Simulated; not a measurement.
# Cu interstitial in SnO2, part 2 of 4

A defect calculation: Cu interstitial in SnO2, supercell of 24 sites, in the charges +1, 0.

DFT PBE, scalar-relativistic, plane waves, PAW. The steps go on from the part before.

### 6 Charge 0 again, with another moment

From the relaxed positions the run starts again with a total moment of 3 μB; the lower of the two states is kept.

input.yaml

```yaml
crystal:
  lattice:
    - [-4.8265175878, -4.8283675482, 0.0]
    - [-4.8265175878, 4.8283675482, 0.0]
    - [4.8265175878, 0.0, -6.4763333621]
  atoms:
    - { symbol: Sn, position: [0.1255684664, 0.6225956167, 0.2512530902] }
    - { symbol: Sn, position: [0.8851351048, 0.3825809529, 0.7427132272] }
    - { symbol: Sn, position: [0.6255097749, 0.1290874933, 0.2512463067] }
    - { symbol: Sn, position: [0.3574754801, 0.8605370678, 0.7426961715] }
    - { symbol: Sn, position: [0.7453696584, 0.7489743763, 0.4974654463] }
    - { symbol: Sn, position: [0.4916851329, 0.5169831402, 0.0058748589] }
    - { symbol: Sn, position: [0.2519494165, 0.2489309988, 0.4974511478] }
    - { symbol: Sn, position: [0.0140389495, -0.0106663798, 0.0058521774] }
    - { symbol: O, position: [0.442797756, 0.7471804512, 0.5026157191] }
    - { symbol: O, position: [0.190297864, 0.505955049, 0.0007957171] }
    - { symbol: O, position: [0.9453414584, 0.2527510664, 0.4931094188] }
    - { symbol: O, position: [0.695844789, -0.0172839254, 0.0012722358] }
    - { symbol: O, position: [0.1265675246, 0.3148209719, 0.2461046699] }
    - { symbol: O, position: [0.891053926, 0.069163721, 0.7473094766] }
    - { symbol: O, position: [0.6208740543, 0.8268167884, 0.2554591553] }
    - { symbol: O, position: [0.3675978077, 0.5642113949, 0.7478806578] }
    - { symbol: O, position: [0.1344521663, 0.9290804033, 0.2554427129] }
    - { symbol: O, position: [0.8802136708, 0.6841041041, 0.7478700317] }
    - { symbol: O, position: [0.6193592244, 0.4317271378, 0.2461215866] }
    - { symbol: O, position: [0.3559499826, 0.1785350963, 0.7472147089] }
    - { symbol: O, position: [0.0476255246, 0.7408245461, 0.4931152095] }
    - { symbol: O, position: [0.8052979675, 0.5190043643, 0.0012402664] }
    - { symbol: O, position: [0.5597047437, 0.2558714182, 0.5026583027] }
    - { symbol: O, position: [0.31035847, 0.9952098846, 0.0007709587] }
    - { symbol: Cu, position: [0.6876896578, 0.1881394184, 0.8757420102], spin: 3.0 }
  host:
    lattice:
      - [4.8265175878, 0.0, 0.0]
      - [0.0, 4.8283675482, 0.0]
      - [0.0, 0.0, 3.2381666811]
    atoms:
      - { symbol: Sn, position: [0.5, 0.5, 0.5] }
      - { symbol: Sn, position: [0.0, 0.0, 0.0] }
      - { symbol: O, position: [0.3064962477, 0.3066616288, 0.0] }
      - { symbol: O, position: [0.8064962477, 0.1933383712, 0.5] }
      - { symbol: O, position: [0.1935037523, 0.8066616288, 0.5] }
      - { symbol: O, position: [0.6935037523, 0.6933383712, 0.0] }
basis:
  ecutwfc: 420
  xc_grid: 2
kpoints:
  mp_grid: { grid: [3, 3, 3], shift: [0.0, 0.0, 0.0] }
hamiltonian:
  xc: pbe
scf:
  occupations: { method: gaussian, width: 0.01 }
output:
  forces: true
  stress: false
  eigenvalues: true
  populations: true
  charged_corrections:
    defect_position: [0.6875, 0.1875, 0.875]
    epsilon: [[14.0283, 0.0, 0.0], [0.0, 14.0284, 0.0], [0.0, 0.0, 10.8953]]
  write_density: true
  write_potential: true
  elf: true
  volumetric_format: npy
magnetization:
  spin_polarized: true
relax:
  adjacent_minimum: "off"
  f_tol: 0.025
  max_steps: 45
```

On the command line:

```console
$ dft run input.yaml --threads 4 --pin off --max-ram 10240MiB --backend cpu --events-out ev --progress --plain --runs-dir out
```

What it wrote, cut to the lines that bear on the results:

```text
Warning: RAYON_NUM_THREADS=4 ignored (pool sized by the plan → 4); use --threads N
[...]
Pseudopotentials: kind: paw
Pseudopotential: Sn, paw, valence charge 14, recommended cutoff 420 eV (normal), Sn.paw
Pseudopotential: O, paw, valence charge 6, recommended cutoff 420 eV (normal), O.paw
Pseudopotential: Cu, paw, valence charge 19, recommended cutoff 420 eV (normal), Cu.paw
Functional definition: PBE
[...]
Crystal: 25 atoms, lattice volume = 301.852 Å³
Basis set: ecut = 420 eV, 5921 PW (Γ), exchange–correlation on 96×96×108 points (8 copies of the dense FFT grid, shifted against one another)
[...]
WARN: the starting moments were not kept: the SCF closed with an absolute magnetisation of 7.3e-4 μB, where they sum to 3 μB in size (1 site). That is at most 0.1 of that sum. Measured as dr2_m measures the in/out step, that magnetisation stands 2.1e-8 eV from none, at or under the [...]
relax step   1: F+E_penalty+E_count = -63894.12962213 eV  Δ(F+E_penalty+E_count) = +0.000e0 eV  max|allowed force component| = 5.077e-3 eV/Å  Δτ_max = 0.0000 Å  (16 SCF iters, dr2 threshold 1.56e-5 eV, accepted)
[...]
relax step   2: F+E_penalty+E_count = -63894.12962215 eV  Δ(F+E_penalty+E_count) = -2.204e-8 eV  max|allowed force component| = 5.080e-3 eV/Å  Δτ_max = 0.0000 Å  (6 SCF iters, accepted)
SCF converged after 6 iterations
Magnetization: 0.0001 μB (113.5000 up, 113.5000 down)
Absolute magnetization: 0.0001 μB (∫|ρ↑−ρ↓|, with the PAW one-centre terms)
Spin contamination: 0.0000 ħ² per cell (⟨S²⟩ above its minimum at these occupations)
```

### 7 The log goes on: Cu interstitial, charge +0, atoms relaxed at the host's cell, started again with a moment of 3 muB

The log, continued:

```text
Per-site moments (μB) at R_I (Å): [(9.828614033269499e-7, 0.8551065722668069), (1.1173766382828299e-6, 0.8422594761523804), (9.832556180349294e-7, 0.8551574981957002), (1.11775660707269e-6, 0.8421873306469119), (9.712773363389945e-7, 0.8553722663894328), (1.1114588017511423e-6, 0.8420401164899176), (9.707109111599198e-7, 0.8553785889779196), (1.1100069853653365e-6, 0.8420695708579431), (1.7504902953619447e-6, 0.8595339020746984), (1.860642645949887e-6, 0.8420401164899176), (1.7674691843580227e-6, 0.8463445900811205), (2.1314361459251393e-6, 0.840500088296526), (1.733236136048225e-6, 0.8596635746712555), (1.9342912957990317e-6, 0.8422739753065166), (1.8187882640652542e-6, 0.8463270229262889), (1.8810560452010367e-6, 0.8421873306469119), (1.8185275787126494e-6, 0.8463516695791417), (1.8802322948534146e-6, 0.8422594761523804), (1.73344513110328e-6, 0.859667493257086), (1.9390516710456664e-6, 0.8420621722302054), (1.7677856506191627e-6, 0.8463877076657776), (2.1318512805872883e-6, 0.8404106950700873), (1.7500889016610373e-6, 0.8595483523688313), (1.8599421587680228e-6, 0.8420695708579431), (2.940770026989638e-7, 0.8404106950700873)]
Free energy (F): -63894.129622 eV
Harris-Foulkes:  -63894.129622 eV  (|F-HF|=7.28e-12)
Internal energy: -63894.128889 eV  (E = F + TS)
E sigma→0 (E₀):  -63894.129256 eV
Entropy (-TS):   -0.000733 eV (-0.029 meV/atom)
Fermi energy:    12.125670 eV
--- Per-component energies (eV) ---
  E_band       = -884.965330
  E_kinetic    = 4631.040642
  E_local      = -17214.616694  (includes V_loc(G=0)·N_el)
  E_nonlocal   = 940.386015
  E_hartree    = 8575.198370
  E_xc         = -4311.206897
  E_vxc        = -2373.037152  (∫ρ·V_xc dr)
  E_paw        = -37380.912511  (= ΣΔE_a)
  E_vpaw       = -4019.174247  (= ΣTr[D̂ρ^β])
  E_aug_tail   = 0.039584  (compensation charges beyond the density's cutoff)
  E_ewald      = -19134.057398
  E_smearing   = -0.000733  (= −TS)
  E_closure    = -0.000000  (closes the sum)
  Σ components = -63894.129622   (vs F -63894.129622, Δ=0.00e0)
--- Forces (eV/Å), atoms counted from 1 ---
  atom   1  Sn     0.00177748    -0.00089211     0.00163456
  atom   2  Sn    -0.00180837     0.00070090     0.00165997
  atom   3  Sn    -0.00409389     0.00114738    -0.00088125
  atom   4  Sn     0.00120764     0.00210077     0.00087185
  atom   5  Sn     0.00027808    -0.00175631     0.00250246
  atom   6  Sn     0.00208583    -0.00152662    -0.00333045
  atom   7  Sn     0.00020036     0.00149692     0.00339961
  atom   8  Sn    -0.00067953     0.00162762    -0.00507990
  atom   9  O     -0.00141740     0.00098526    -0.00170669
  atom  10  O     -0.00138348     0.00076001     0.00005982
  atom  11  O     -0.00017775    -0.00058962    -0.00068986
  atom  12  O     -0.00225359    -0.00080797     0.00394566
  atom  13  O     -0.00141330    -0.00266174    -0.00105574
  atom  14  O      0.00236676     0.00259593    -0.00121885
  atom  15  O      0.00056019    -0.00072954     0.00003081
  atom  16  O      0.00034920    -0.00062085     0.00119091
  atom  17  O     -0.00030462     0.00007275     0.00029251
  atom  18  O      0.00170800     0.00044995     0.00060073
  atom  19  O      0.00039383     0.00230059    -0.00113047
  atom  20  O     -0.00125736    -0.00254719    -0.00345514
  atom  21  O      0.00077324     0.00023380    -0.00122949
  atom  22  O      0.00148458     0.00054001     0.00271416
  atom  23  O      0.00129051    -0.00114948    -0.00018325
  atom  24  O      0.00063121     0.00007554    -0.00005200
  atom  25  Cu    -0.00031760    -0.00180595     0.00110941
  max |Σ_I F_I| component: 6.15e-7 eV/Å
--- Band table (eV; the first three rows and the last of 28) ---
[... 4 lines left out ...]
--- Relaxed structure (2 steps of the walk, 2 accepted, 0 SCFs on fresh bases) ---
  F+E_penalty+E_count = -63894.12962215 eV   max|allowed force component| = 5.080e-3 eV/Å
  atoms:
    - { symbol: Sn, position: [0.1255684664, 0.6225956167, 0.2512530902] }
    - { symbol: Sn, position: [0.8851351048, 0.38258095290000005, 0.7427132272000001] }
    - { symbol: Sn, position: [0.6255097749, 0.12908749330000005, 0.2512463067] }
    - { symbol: Sn, position: [0.3574754801, 0.8605370677999999, 0.7426961715] }
    - { symbol: Sn, position: [0.7453696584, 0.7489743762999999, 0.4974654463] }
    - { symbol: Sn, position: [0.4916851329, 0.5169831402000001, 0.0058748589] }
    - { symbol: Sn, position: [0.25194941649999997, 0.2489309988, 0.4974511478] }
    - { symbol: Sn, position: [0.014038949500000002, -0.0106663798, 0.0058521774] }
    - { symbol: O, position: [0.44279775600000004, 0.7471804512, 0.5026157191] }
    - { symbol: O, position: [0.190297864, 0.505955049, 0.0007957171] }
    - { symbol: O, position: [0.9453414584, 0.25275106640000006, 0.49310941880000003] }
    - { symbol: O, position: [0.6958447889999999, -0.017283925399999966, 0.0012722358000000003] }
    - { symbol: O, position: [0.1265675246, 0.3148209719000001, 0.2461046699] }
    - { symbol: O, position: [0.891053926, 0.06916372100000001, 0.7473094766000001] }
    - { symbol: O, position: [0.6208740543000001, 0.8268167884000001, 0.2554591553] }
    - { symbol: O, position: [0.36759780770000006, 0.5642113949, 0.7478806578000001] }
    - { symbol: O, position: [0.13445216630000006, 0.9290804033, 0.2554427129] }
    - { symbol: O, position: [0.8802136708000001, 0.6841041041, 0.7478700317000001] }
    - { symbol: O, position: [0.6193592244, 0.43172713780000005, 0.2461215866] }
    - { symbol: O, position: [0.35594998259999994, 0.17853509629999995, 0.7472147089] }
    - { symbol: O, position: [0.04762552460000005, 0.7408245461, 0.49311520950000004] }
    - { symbol: O, position: [0.8052979675, 0.5190043643, 0.0012402664] }
    - { symbol: O, position: [0.5597047437, 0.2558714182, 0.5026583027] }
    - { symbol: O, position: [0.31035847, 0.9952098846000001, 0.0007709587000000001] }
    - { symbol: Cu, position: [0.6876896578, 0.18813941840000004, 0.8757420102] }
--- Löwdin populations: 25 sites ---
  site symbol       q [e]    m [muB]
     0     Sn     12.3218     0.0000
     1     Sn     12.3711     0.0000
     2     Sn     12.3218     0.0000
     3     Sn     12.3713     0.0000
     4     Sn     12.3216     0.0000
     5     Sn     12.3722     0.0000
     6     Sn     12.3216     0.0000
     7     Sn     12.3720     0.0000
     8      O      6.8019     0.0000
     9      O      6.7966     0.0000
    10      O      6.7990     0.0000
    11      O      6.8116     0.0000
    12      O      6.8020     0.0000
    13      O      6.8123     0.0000
    14      O      6.7990     0.0000
    15      O      6.7966     0.0000
    16      O      6.7990     0.0000
    17      O      6.7966     0.0000
    18      O      6.8020     0.0000
    19      O      6.8123     0.0000
    20      O      6.7990     0.0000
    21      O      6.8116     0.0000
    22      O      6.8019     0.0000
    23      O      6.7966     0.0000
    24     Cu     18.2528     0.0000
  spilling = 0.005002 (of n_electrons = 227.000000)
```

Wall time 3.2 min (4 threads of Arm Neoverse V2, shared host); peak memory 1.7 GiB.

Step by step:

| step | energy from step 1 (eV/cell) | largest force component (eV/Å) |
| --- | --- | --- |
| 1 | 0.0000 | 0.0051 |
| 2 | 0.0000 | 0.0051 |

Step 1 is the start. Step 2 solves the same geometry again.

For the maps the cell is shifted so that the defect's site lies at its middle.

Density in a lattice plane of the grid's cell (edges 6.83 and 8.08 Å, at 0.493 of the third edge), which holds O and Cu.

Ten even steps from ' ' (0.03 e/Å³) to '@' (47.40 e/Å³):
```
                  ..                    
                ..::                    
                ..                      
                                        
                                        
                                        
                                        
                                        
                  ..++::                
                  ##@@::                
                  --::                  
      ....                              
      ..                                
                                        
                                        
                                        
                                        
....                                    
                                        
                                        
```
Columns run along the first of these edges and rows up along the second, over one cell in 20 and 20 even steps from the bottom left corner. Atoms in the plane (fractional): O at (0.16, 0.38), Cu at (0.49, 0.51).

ELF in the same plane.

Ten even steps from '0' (0.01) to '9' (0.84):
```
11001222100223200111
31000121001210001233
41000121012110003566
30012122221110015665
10243111112220023443
01453100012211112211
02431000011111111110
01100001112222211100
00001111247521233200
00367621389412577410
05998941354116898510
49957941221148886200
79869831111246652001
69998410001122210001
24442101321111112200
22221158873102578621
21121599983016999722
00123899972149999622
01214899721259997222
22113674222237862112
```
Columns run along the first of these edges and rows up along the second, over one cell in 20 and 20 even steps from the bottom left corner. Atoms in the plane (fractional): O at (0.16, 0.38), Cu at (0.49, 0.51).

Both are smooth fields of the valence electrons: close to the nuclei they are not physical.

The highest ELF values outside the cores: 0.86 beside O, off the lines to its neighbours, 0.6 Å from O; 0.83 in the shell around O, 0.6 Å from O.

### 8 Changing settings: basis.precision f64, eigensolver.kind davidson, chi_scale 0.3

input.yaml: that of step 6 with these lines changed.

```diff
@@ -46,2 +46,3 @@
   xc_grid: 2
+  precision: f64
 kpoints:
@@ -52,19 +53,8 @@
   occupations: { method: gaussian, width: 0.01 }
+  eigensolver: { kind: davidson }
+  initial_density: { chi_scale: 0.3 }
 output:
   forces: true
-  stress: false
   eigenvalues: true
-  populations: true
-  charged_corrections:
-    defect_position: [0.6875, 0.1875, 0.875]
-    epsilon: [[14.0283, 0.0, 0.0], [0.0, 14.0284, 0.0], [0.0, 0.0, 10.8953]]
-  write_density: true
-  write_potential: true
-  elf: true
-  volumetric_format: npy
 magnetization:
   spin_polarized: true
-relax:
-  adjacent_minimum: "off"
-  f_tol: 0.025
-  max_steps: 45
```

On the command line:

```console
$ dft run input.yaml --threads 4 --pin off --max-ram 10240MiB --backend cpu --events-out ev --progress --plain --runs-dir out
```

What it wrote, cut to the lines that bear on the results:

```text
Warning: RAYON_NUM_THREADS=4 ignored (pool sized by the plan → 4); use --threads N
[...]
[... 5 set-up lines as earlier in the session ...]
[...]
Crystal: 25 atoms, lattice volume = 301.852 Å³
Basis set: ecut = 420 eV, 5921 PW (Γ), exchange–correlation on 96×96×108 points (8 copies of the dense FFT grid, shifted against one another)
[...]
WARN: the starting moments were not kept: the SCF closed with an absolute magnetisation of 7.5e-5 μB, where they sum to 3 μB in size (1 site). That is at most 0.1 of that sum. Measured as dr2_m measures the in/out step, that magnetisation stands 2.4e-10 eV from none, at or under the [...]
E sigma→0 (E₀):  -63894.129256 eV
Entropy (-TS):   -0.000733 eV (-0.029 meV/atom)
Fermi energy:    12.125673 eV
[...]
--- Forces (eV/Å), atoms counted from 1 ---
  atom   1  Sn     0.00177962    -0.00088429     0.00163804
  atom   2  Sn    -0.00179464     0.00069903     0.00165356
  atom   3  Sn    -0.00409598     0.00113959    -0.00087768
  atom   4  Sn     0.00119357     0.00210243     0.00086507
  atom   5  Sn     0.00026963    -0.00175483     0.00249817
  atom   6  Sn     0.00208541    -0.00154120    -0.00332330
  atom   7  Sn     0.00020893     0.00149514     0.00339524
  atom   8  Sn    -0.00067910     0.00164203    -0.00507308
[...]
--- Band table (eV; the first three rows and the last of 28) ---
[...]
```

Run time: 3 min. Hardware: 4 threads of Arm Neoverse V2, shared host; peak memory 1.6 GiB.

| run | ending | energy change | gap (eV) | force (eV/Å) | cycles | time |
| --- | --- | --- | --- | --- | --- | --- |
| step 6 | converged | 0 | 0.00 | 0.01 | - | 3.2 min |
| variant | converged | 0.0 meV/atom | 0.00 | 0.01 | 22 | 3 min |


Both starts end within 3 meV of each other, with 0.00 and 0.00 μB.

(Part 2 of 4 ends here.)
